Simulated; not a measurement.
# C₄HfN₄O₄: a spread of methods and bases, part 2 of 2

Gaussian basis; the settings change from run to run. The steps go on from the part before.

## Step 6: rPW86-PBE/def2-mTZVP

Options: atoms shaken by 0.08 Å, a point charge of -1.00 e beside it, D4 dispersion, the search for lower states set to off.

File in.yaml:

```yaml
crystal:
  periodic: [false, false, false]
  atoms:
    - {symbol: O, position_ang: [0.488934, -1.920000, 4.010588]}
    - {symbol: C, position_ang: [0.255905, -1.485788, 2.846470]}
    - {symbol: N, position_ang: [0.189295, -0.903854, 1.861616]}
    - {symbol: Hf, position_ang: [0.023086, -0.099369, -0.024185]}
    - {symbol: N, position_ang: [-0.826888, 1.781971, 0.260916]}
    - {symbol: C, position_ang: [-1.063389, 2.995831, 0.455551]}
    - {symbol: O, position_ang: [-1.578341, 3.971033, 0.382493]}
    - {symbol: N, position_ang: [1.858712, 0.039423, -0.942688]}
    - {symbol: C, position_ang: [2.861961, 0.087592, -1.442896]}
    - {symbol: O, position_ang: [3.787655, 0.081026, -2.062641]}
    - {symbol: N, position_ang: [-1.186099, -1.137017, -1.125392]}
    - {symbol: C, position_ang: [-2.065445, -1.687035, -1.828906]}
    - {symbol: O, position_ang: [-2.728501, -2.400395, -2.526123]}
basis:
  gaussian: {orbitals: def2-mTZVP, point_charges: [{charge: -1.00, position_ang: [7.339, -0.362, -0.359]}]}
hamiltonian: {xc: {name: rPW86-PBE}, dispersion: d4}
scf: {lower_state_search: off}
output: {forces: true}
```

Run with:

```bash
$ dft run in.yaml --threads 4 --pin off --events-out ev --progress --plain --max-ram 46080MiB --backend cuda --devices 0, --max-vram 37GiB
```

The program printed, cut to the lines that bear on the results:

```text
Functional definition: rPW86-PBE
  name "rPW86-PBE"
  cite "Murray, Lee & Langreth, J. Chem. Theory Comput. 5, 2754 (2009) doi:10.1021/ct900365q"
  cite "Perdew, Burke & Ernzerhof, Phys. Rev. Lett. 77, 3865 (1996) doi:10.1103/PhysRevLett.77.3865"
  parent pbe
[...]
2224 factors; their error is unknown
[...]
mean field -19653.25328669 eV, -722.2437368323 hartree, gradient 3.2e-6 eV, S^2 0.000000; 0 other end points of the search recorded, 0 dependent functions left out
[...]
reference -19653.25343070 eV, -722.2437421244 hartree; 48, 48 occupied and 236, 236 virtual orbitals, 2224 factors
Total energy: -19653.67892783 eV, -722.2593788558 hartree
Atom 0 at     0.488934    -1.920000     4.010588 Å, force    -1.363216     1.076645    -4.558056 eV/Å
Atom 1 at     0.255905    -1.485788     2.846470 Å, force     2.265314    -4.034403    10.875950 eV/Å
[...]
Atom 5 at    -1.063389     2.995831     0.455551 Å, force     2.717426   -10.836311    -1.443242 eV/Å
Atom 6 at    -1.578341     3.971033     0.382493 Å, force    -3.386164     8.982775     0.361504 eV/Å
Atom 7 at     1.858712     0.039423    -0.942688 Å, force   -11.462436    -0.410268     6.279454 eV/Å
Atom 8 at     2.861961     0.087592    -1.442896 Å, force     4.121077     0.066801    -2.116341 eV/Å
Atom 9 at     3.787655     0.081026    -2.062641 Å, force     6.783850     0.235105    -3.993523 eV/Å
Atom 10 at    -1.186099    -1.137017    -1.125392 Å, force    -4.083597    -2.202840    -2.984285 eV/Å
Atom 11 at    -2.065445    -1.687035    -1.828906 Å, force     1.968466    -0.826006     0.409673 eV/Å
Atom 12 at    -2.728501    -2.400395    -2.526123 Å, force     0.340929     1.451472     0.973323 eV/Å
Dipole moment:     0.267669     0.141883    -0.392246 e Å
Checks for a lower state left out: stability, starts, cluster_reference, orbital_swaps, neighbouring_geometries, increment
```

Run time: 4.9 s. Hardware: 1 × H100 (card shared with other runs) with 4 threads of AMD EPYC 7R13, shared host; peak host memory 0.94 GiB.

Largest force 13.076 eV/Å, dipole 2.38 D.

## Step 7: wPBEh/def2-TZVP

Set apart from the defaults: multiplicity 3, restricted open-shell orbitals, high accuracy.

File in.yaml:

```yaml
crystal:
  periodic: [false, false, false]
  atoms:
    - {symbol: O, position_ang: [0.438982, -1.854773, 3.951593]}
    - {symbol: C, position_ang: [0.324098, -1.363772, 2.905584]}
    - {symbol: N, position_ang: [0.205298, -0.854672, 1.821137]}
    - {symbol: Hf, position_ang: [0.000040, -0.000335, 0.000748]}
    - {symbol: N, position_ang: [-0.734287, 1.870888, 0.213303]}
    - {symbol: C, position_ang: [-1.169965, 2.986027, 0.339803]}
    - {symbol: O, position_ang: [-1.590296, 4.061592, 0.461816]}
    - {symbol: N, position_ang: [1.801741, 0.082809, -0.911860]}
    - {symbol: C, position_ang: [2.874808, 0.132610, -1.455397]}
    - {symbol: O, position_ang: [3.909644, 0.180738, -1.980017]}
    - {symbol: N, position_ang: [-1.272612, -1.100069, -1.120341]}
    - {symbol: C, position_ang: [-2.028985, -1.754748, -1.790154]}
    - {symbol: O, position_ang: [-2.758467, -2.386315, -2.436206]}
basis:
  gaussian: {orbitals: def2-TZVP}
magnetization: {spin_polarized: false, initial_magnetization: 2}
hamiltonian: {xc: {name: wPBEh}}
accuracy: high
```

Same command.

The program printed, cut to the lines that bear on the results:

```text
Functional definition: wPBEh
  name "wPBEh"
  cite "Heyd, Scuseria & Ernzerhof, J. Chem. Phys. 118, 8207 (2003) doi:10.1063/1.1564060"
  cite "Krukau, Vydrov, Izmaylov & Scuseria, J. Chem. Phys. 125, 224106 (2006) doi:10.1063/1.2404663"
  cite "Heyd & Scuseria, J. Chem. Phys. 120, 7274 (2004) doi:10.1063/1.1668634"
  cite "Ernzerhof & Perdew, J. Chem. Phys. 109, 3313 (1998) doi:10.1063/1.476928"
  cite "Perdew, Burke & Ernzerhof, Phys. Rev. Lett. 77, 3865 (1996) doi:10.1103/PhysRevLett.77.3865"
  parent pbe
[...]
6668 factors; integrals over basis functions are off by at most 7.0e-6 eV
173 factors; integrals over basis functions are off by at most 3.7e-8 eV
[...]
mean field -19592.95378686 eV, -720.0277710860 hartree, gradient 2.0e-8 eV, S^2 2.000000; 22 other end points of the search recorded, 0 dependent functions left out
reference -19592.95379206 eV, -720.0277712771 hartree; 49, 47 occupied and 363, 365 virtual orbitals, 6668 factors
Total energy: -19592.95379206 eV, -720.0277712771 hartree
```

Wall time 2.4 min (1 × H100 (card shared with other runs) with 4 threads of AMD EPYC 7R13, shared host); peak host memory 1.8 GiB.

## Step 8: RPA/def2-TZVPD

This run has unrestricted orbitals, atoms shaken by 0.15 Å.

File in.yaml:

```yaml
crystal:
  periodic: [false, false, false]
  atoms:
    - {symbol: O, position_ang: [0.615707, -1.874492, 4.009538]}
    - {symbol: C, position_ang: [0.359697, -1.371378, 2.789024]}
    - {symbol: N, position_ang: [0.115123, -0.979366, 1.739090]}
    - {symbol: Hf, position_ang: [-0.151593, 0.195073, 0.008919]}
    - {symbol: N, position_ang: [-0.643308, 1.984261, 0.207753]}
    - {symbol: C, position_ang: [-1.392072, 3.202427, 0.278263]}
    - {symbol: O, position_ang: [-1.595225, 3.828429, 0.362862]}
    - {symbol: N, position_ang: [1.828880, 0.145237, -0.667517]}
    - {symbol: C, position_ang: [2.541365, 0.009131, -1.413345]}
    - {symbol: O, position_ang: [4.256102, 0.153000, -2.107215]}
    - {symbol: N, position_ang: [-1.173313, -0.979992, -1.394118]}
    - {symbol: C, position_ang: [-1.971199, -1.757597, -1.944408]}
    - {symbol: O, position_ang: [-2.806554, -2.327825, -2.628400]}
basis:
  gaussian: {orbitals: def2-TZVPD}
magnetization: {spin_polarized: true, initial_magnetization: 0}
hamiltonian: {xc: {name: HF}}
correlation: {method: rpa}
```

Launched as before.

The program printed, cut to the lines that bear on the results:

```text
Functional definition: HF
  name "HF"
  cite "Fock, Z. Phys. 61, 126 (1930) doi:10.1007/BF01340294"
  parent pbe
[...]
3248 factors; integrals over basis functions are off by at most 1.2e-3 eV
[...]
mean field -19448.60352836 eV, -714.7229969302 hartree, gradient 2.6e-6 eV, S^2 0.709832; 9 other end points of the search recorded, 0 dependent functions left out
12 core orbitals not correlated: weight in the atoms' cores, before any rotation towards them, 0.999 or more for the frozen orbitals, at most 0.000 for the correlated occupied ones
reference -19448.60352836 eV, -714.7229969302 hartree; 36, 36 occupied and 451, 451 virtual orbitals, 3248 factors
Total energy: -19521.62864673 eV, -717.4066205322 hartree
```

It took 21 s on 1 × H100 (card shared with other runs) with 4 threads of AMD EPYC 7R13, shared host; peak host memory 2.9 GiB.

⟨S²⟩ 0.710. The spin excess of 0.71 shows a contaminated determinant.

## Step 9: BHLYP/def2-SVPD

This run has multiplicity 3, coordinates scaled by 0.96, the search for lower states set to off.

File in.yaml:

```yaml
crystal:
  periodic: [false, false, false]
  atoms:
    - {symbol: O, position_ang: [0.421423, -1.780582, 3.793530]}
    - {symbol: C, position_ang: [0.311134, -1.309222, 2.789361]}
    - {symbol: N, position_ang: [0.197087, -0.820485, 1.748291]}
    - {symbol: Hf, position_ang: [0.000039, -0.000322, 0.000718]}
    - {symbol: N, position_ang: [-0.704915, 1.796052, 0.204771]}
    - {symbol: C, position_ang: [-1.123166, 2.866586, 0.326211]}
    - {symbol: O, position_ang: [-1.526684, 3.899128, 0.443343]}
    - {symbol: N, position_ang: [1.729671, 0.079497, -0.875386]}
    - {symbol: C, position_ang: [2.759816, 0.127306, -1.397181]}
    - {symbol: O, position_ang: [3.753259, 0.173508, -1.900817]}
    - {symbol: N, position_ang: [-1.221708, -1.056066, -1.075527]}
    - {symbol: C, position_ang: [-1.947825, -1.684558, -1.718548]}
    - {symbol: O, position_ang: [-2.648129, -2.290863, -2.338758]}
basis:
  gaussian: {orbitals: def2-SVPD}
magnetization: {spin_polarized: true, initial_magnetization: 2}
hamiltonian: {xc: {name: BHLYP}}
scf: {lower_state_search: off}
output: {forces: true}
```

The command is unchanged.

The program printed, cut to the lines that bear on the results:

```text
Functional definition: BHLYP
  name "BHLYP"
  cite "Becke, J. Chem. Phys. 98, 1372 (1993) doi:10.1063/1.464304"
  cite "Becke, Phys. Rev. A 38, 3098 (1988) doi:10.1103/PhysRevA.38.3098"
  cite "Lee, Yang & Parr, Phys. Rev. B 37, 785 (1988) doi:10.1103/PhysRevB.37.785"
[...]
2804 factors; integrals over basis functions are off by at most 9.0e-4 eV
[...]
mean field -19575.80655378 eV, -719.3976218932 hartree, gradient 3.0e-6 eV, S^2 2.014143; 0 other end points of the search recorded, 0 dependent functions left out
[...]
reference -19575.80684984 eV, -719.3976327733 hartree; 49, 47 occupied and 238, 240 virtual orbitals, 2804 factors
Total energy: -19575.80684984 eV, -719.3976327733 hartree
Atom 0 at     0.421423    -1.780582     3.793530 Å, force     0.615826    -2.621304     5.552521 eV/Å
[...]
Atom 5 at    -1.123166     2.866586     0.326211 Å, force    -0.070805     0.182453     0.005815 eV/Å
Atom 6 at    -1.526684     3.899128     0.443343 Å, force    -3.239911     8.290334     0.941669 eV/Å
Atom 7 at     1.729671     0.079497    -0.875386 Å, force    -1.927472     0.129067     1.067811 eV/Å
Atom 8 at     2.759816     0.127306    -1.397181 Å, force    -0.242145    -0.032270     0.171830 eV/Å
Atom 9 at     3.753259     0.173508    -1.900817 Å, force     5.240609     0.241694    -2.675376 eV/Å
Atom 10 at    -1.221708    -1.056066    -1.075527 Å, force     1.178414     1.334149     1.283289 eV/Å
Atom 11 at    -1.947825    -1.684558    -1.718548 Å, force     0.190397     0.135324     0.216153 eV/Å
Atom 12 at    -2.648129    -2.290863    -2.338758 Å, force    -3.702156    -3.209073    -3.303769 eV/Å
Dipole moment:    -0.316217     0.824320     0.044639 e Å
Checks for a lower state left out: stability, starts, cluster_reference, orbital_swaps, neighbouring_geometries, increment
```

It took 9 s on 1 × H100 (card shared with other runs) with 4 threads of AMD EPYC 7R13, shared host; peak host memory 1.1 GiB.

Largest force 8.951 eV/Å, dipole 4.25 D, ⟨S²⟩ 2.014.

## Step 10: The runs in one table

```csv
level,charge,multiplicity,geometry,functions,energy (eV),time
BLYP/def2-mTZVP,0,1,relaxed,284,-19613.047,13 s
HSE06/def2-mTZVP,-1,2,relaxed,284,-19594.838,46 s
SPW92/def2-SVP,0,1,relaxed,200,-19450.925,12 s
LC-wPBE/def2-TZVPD,0,1,relaxed,499,-19604.824,11 s
rPW86-PBE/def2-mTZVP,0,1,"shaken, point charge",284,-19653.679,4.9 s
wPBEh/def2-TZVP,0,3,relaxed,412,-19592.954,2.4 min
RPA/def2-TZVPD,0,1,shaken,499,-19521.629,21 s
BHLYP/def2-SVPD,0,3,scaled,287,-19575.807,9 s
```

## Step 11: Results

This closing draws on all 2 parts.

```
                                         quantity                        value
                                             runs                            8
                                         quickest  rPW86-PBE/def2-mTZVP, 4.9 s
                                          slowest     wPBEh/def2-TZVP, 2.4 min
spread of total energies, same state and geometry                     162.1 eV
                  dipole, same state and geometry               0.00 to 0.00 D
```

What this shows: wPBEh/def2-TZVP took 30 times as long as rPW86-PBE/def2-mTZVP. The jobs differ in tasks and options as well as level. Total energies at one charge and spin differ by 162 eV between levels, so only differences within one level mean anything. At the PBE0-D4/def2-TZVP geometry and in the same state, runs without warnings or point charges leave forces up to 1.31 eV/Å (SPW92/def2-SVP).
